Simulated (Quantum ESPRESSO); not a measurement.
# Mn2Ge (F-43m) in Quantum ESPRESSO: settings compared, part 2 of 2

Quantum ESPRESSO 7.5.

## (3) Single point, LDA, collinear spin, ferromagnetic start, 12.76 Å³/atom

Input file pw.in:

```
&CONTROL
  calculation = 'scf'
  prefix = 'pwscf'
  outdir = './tmp'
  pseudo_dir = './pseudo'
  tprnfor = .true.
  tstress = .true.
  disk_io = 'nowf'
/
&SYSTEM
  ibrav = 0
  nat = 3
  ntyp = 2
  ecutwfc = 45
  ecutrho = 360
  nbnd = 34
  occupations = 'smearing'
  smearing = 'fd'
  degauss = 0.00367493
  nspin = 2
  starting_magnetization(1) = 0
  starting_magnetization(2) = 0.2667
/
&ELECTRONS
  conv_thr = 6d-10
  electron_maxstep = 120
  mixing_beta = 0.3
/
ATOMIC_SPECIES
Ge    72.6300 ge_lda_v1.4.uspp.F.UPF
Mn    54.9380 mn_lda_v1.5.uspp.F.UPF
CELL_PARAMETERS angstrom
   0.0000000000    2.6752094999    2.6752094999
   2.6752094999    0.0000000000    2.6752094999
   2.6752094999    2.6752094999    0.0000000000
ATOMIC_POSITIONS crystal
Ge     0.7500000000    0.7500000000    0.7500000000
Mn     0.2500000000    0.2500000000    0.2500000000
Mn     0.0000000000    0.0000000000    0.0000000000
K_POINTS automatic
8 8 8 0 0 0
```

Potentials or basis: GBRV 1.5 LDA.

Run with:

```sh
> OMP_NUM_THREADS=1 mpirun -n 2 pw.x -nk 2 -in pw.in > pw.out
```

Results (log left out):

```
Free energy                                           : -8645.9362 eV
Pressure                                              : -1.3 GPa
Band gap on the k mesh                                : none (metal or under the smearing width)
Net moment                                            : 0.00 μB per cell
Absolute moment                                       : 0.00 μB per cell
Valence electrons inside the program's atomic spheres : Ge 11.65; Mn 13.00, 13.20
```

Caveat: the starting moments collapsed, and a magnetic state may lie lower.

## (4) Single point, LDA, collinear spin, ferromagnetic start, 13.04 Å³/atom

pw.in, as its differences from that of step 3:

```diff
@@ -32,5 +32,5 @@
 CELL_PARAMETERS angstrom
-   0.0000000000    2.6752094999    2.6752094999
-   2.6752094999    0.0000000000    2.6752094999
-   2.6752094999    2.6752094999    0.0000000000
+   0.0000000000    2.6940496241    2.6940496241
+   2.6940496241    0.0000000000    2.6940496241
+   2.6940496241    2.6940496241    0.0000000000
 ATOMIC_POSITIONS crystal
```

Run with:

```sh
> OMP_NUM_THREADS=1 mpirun -n 2 pw.x -nk 2 -in pw.in > pw.out
```

The run converged. Its results:

| Quantity | Value |
| --- | --- |
| Free energy | -8645.9202 eV |
| Pressure | -5.6 GPa |
| Band gap on the k mesh | none (metal or under the smearing width) |
| Net moment | 0.00 μB per cell |
| Absolute moment | 0.00 μB per cell |
| Valence electrons inside the program's atomic spheres | Ge 11.67; Mn 13.02, 13.21 |

Caveat: the starting moments collapsed, and a magnetic state may lie lower.

## (5) Single point, LDA, collinear spin, ferromagnetic start, 13.31 Å³/atom

pw.in, as its differences from that of step 4:

```diff
@@ -32,5 +32,5 @@
 CELL_PARAMETERS angstrom
-   0.0000000000    2.6940496241    2.6940496241
-   2.6940496241    0.0000000000    2.6940496241
-   2.6940496241    2.6940496241    0.0000000000
+   0.0000000000    2.7126298638    2.7126298638
+   2.7126298638    0.0000000000    2.7126298638
+   2.7126298638    2.7126298638    0.0000000000
 ATOMIC_POSITIONS crystal
```

Run with:

```sh
> OMP_NUM_THREADS=1 mpirun -n 2 pw.x -nk 2 -in pw.in > pw.out
```

Results (log left out):

* Free energy: -8645.8834 eV
* Pressure: -9.4 GPa
* Band gap on the k mesh: none (metal or under the smearing width)
* Net moment: 0.00 μB per cell
* Absolute moment: 0.00 μB per cell
* Valence electrons inside the program's atomic spheres: Ge 11.69; Mn 13.04, 13.23

Caveat: the starting moments collapsed, and a magnetic state may lie lower.

## (6) Single point, LDA, collinear spin, ferromagnetic start, 13.58 Å³/atom

pw.in, as its differences from that of step 5:

```diff
@@ -32,5 +32,5 @@
 CELL_PARAMETERS angstrom
-   0.0000000000    2.7126298638    2.7126298638
-   2.7126298638    0.0000000000    2.7126298638
-   2.7126298638    2.7126298638    0.0000000000
+   0.0000000000    2.7309590000    2.7309590000
+   2.7309590000    0.0000000000    2.7309590000
+   2.7309590000    2.7309590000    0.0000000000
 ATOMIC_POSITIONS crystal
```

Potentials or basis: GBRV 1.5 LDA.

Run with:

```sh
> OMP_NUM_THREADS=1 mpirun -n 2 pw.x -nk 2 -in pw.in > pw.out
```

It converged, with:

```
Free energy                                           : -8645.8282 eV
Pressure                                              : -12.8 GPa
Band gap on the k mesh                                : none (metal or under the smearing width)
Net moment                                            : 0.00 μB per cell
Absolute moment                                       : 0.00 μB per cell
Valence electrons inside the program's atomic spheres : Ge 11.72; Mn 13.06, 13.25
```

Caveat: the starting moments collapsed, and a magnetic state may lie lower.

## (7) Single point, LDA, collinear spin, ferromagnetic start, 13.85 Å³/atom

pw.in, as its differences from that of step 6:

```diff
@@ -32,5 +32,5 @@
 CELL_PARAMETERS angstrom
-   0.0000000000    2.7309590000    2.7309590000
-   2.7309590000    0.0000000000    2.7309590000
-   2.7309590000    2.7309590000    0.0000000000
+   0.0000000000    2.7490453483    2.7490453483
+   2.7490453483    0.0000000000    2.7490453483
+   2.7490453483    2.7490453483    0.0000000000
 ATOMIC_POSITIONS crystal
```

Run with:

```sh
> OMP_NUM_THREADS=1 mpirun -n 2 pw.x -nk 2 -in pw.in > pw.out
```

It converged, with:

- Free energy: -8645.7567 eV
- Pressure: -15.8 GPa
- Band gap on the k mesh: none (metal or under the smearing width)
- Net moment: 0.00 μB per cell
- Absolute moment: 0.00 μB per cell
- Valence electrons inside the program's atomic spheres: Ge 11.74; Mn 13.08, 13.26

Caveat: the starting moments collapsed, and a magnetic state may lie lower.

## (8) Single point, LDA, collinear spin, ferromagnetic start, 14.12 Å³/atom

pw.in, as its differences from that of step 7:

```diff
@@ -32,5 +32,5 @@
 CELL_PARAMETERS angstrom
-   0.0000000000    2.7490453483    2.7490453483
-   2.7490453483    0.0000000000    2.7490453483
-   2.7490453483    2.7490453483    0.0000000000
+   0.0000000000    2.7668967923    2.7668967923
+   2.7668967923    0.0000000000    2.7668967923
+   2.7668967923    2.7668967923    0.0000000000
 ATOMIC_POSITIONS crystal
```

Run with:

```sh
> OMP_NUM_THREADS=1 mpirun -n 2 pw.x -nk 2 -in pw.in > pw.out
```

The run converged. Its results:

| Property | Result |
| --- | --- |
| Free energy | -8645.6706 eV |
| Pressure | -18.5 GPa |
| Band gap on the k mesh | none (metal or under the smearing width) |
| Net moment | 0.00 μB per cell |
| Absolute moment | 0.00 μB per cell |
| Valence electrons inside the program's atomic spheres | Ge 11.76; Mn 13.10, 13.28 |

Caveat: the starting moments collapsed, and a magnetic state may lie lower.

## (9) Single point, LDA, collinear spin, ferromagnetic start, 14.39 Å³/atom

pw.in, as its differences from that of step 8:

```diff
@@ -32,5 +32,5 @@
 CELL_PARAMETERS angstrom
-   0.0000000000    2.7668967923    2.7668967923
-   2.7668967923    0.0000000000    2.7668967923
-   2.7668967923    2.7668967923    0.0000000000
+   0.0000000000    2.7845208139    2.7845208139
+   2.7845208139    0.0000000000    2.7845208139
+   2.7845208139    2.7845208139    0.0000000000
 ATOMIC_POSITIONS crystal
```

Potentials or basis: GBRV 1.5 LDA.

Run with:

```sh
> OMP_NUM_THREADS=1 mpirun -n 2 pw.x -nk 2 -in pw.in > pw.out
```

Results (log left out):

```yaml
Free_energy: -8645.5716 eV
Pressure: -20.9 GPa
Band_gap_on_the_k_mesh: none (metal or under the smearing width)
Net_moment: 0.00 μB per cell
Absolute_moment: 0.00 μB per cell
Valence_electrons_inside_the_program's_atomic_spheres: Ge 11.78; Mn 13.12, 13.30
```

Caveat: the starting moments collapsed, and a magnetic state may lie lower.

## (10) Equation of state, LDA, collinear spin, ferromagnetic start

This step only gathers the single runs of the series.

Results:

```yaml
Equilibrium_volume: "12.71 Å³/atom (rough: see the caveat)"
Bulk_modulus: 220 GPa (rough)
```

Energy against volume, from the lowest point:
```csv
volume (Å³/atom),energy (meV/atom)
12.764,0.00
13.035,5.33
13.307,17.58
13.579,35.97
13.850,59.81
14.122,88.52
14.393,121.52
```

Caveat: the minimum lies near or beyond the end of the volumes run.

## (11) For comparison

An earlier run on the cell as given: functional PBEsol; potentials or basis GBRV 1.5 PBEsol; cutoff 612 eV; density cutoff 4898 eV; k mesh 8 × 8 × 8; occupations fermi-dirac, width 0.05 eV; collinear spin, ferromagnetic start; starting moments [0.0, 4.0, 4.0] μB.

* Pressure: -7.7 GPa
* Band gap on the k mesh: none (metal or under the smearing width)
* Net moment: 0.00 μB per cell
* Absolute moment: 0.00 μB per cell
* Valence electrons inside the program's atomic spheres: Ge 11.70; Mn 13.05, 13.24
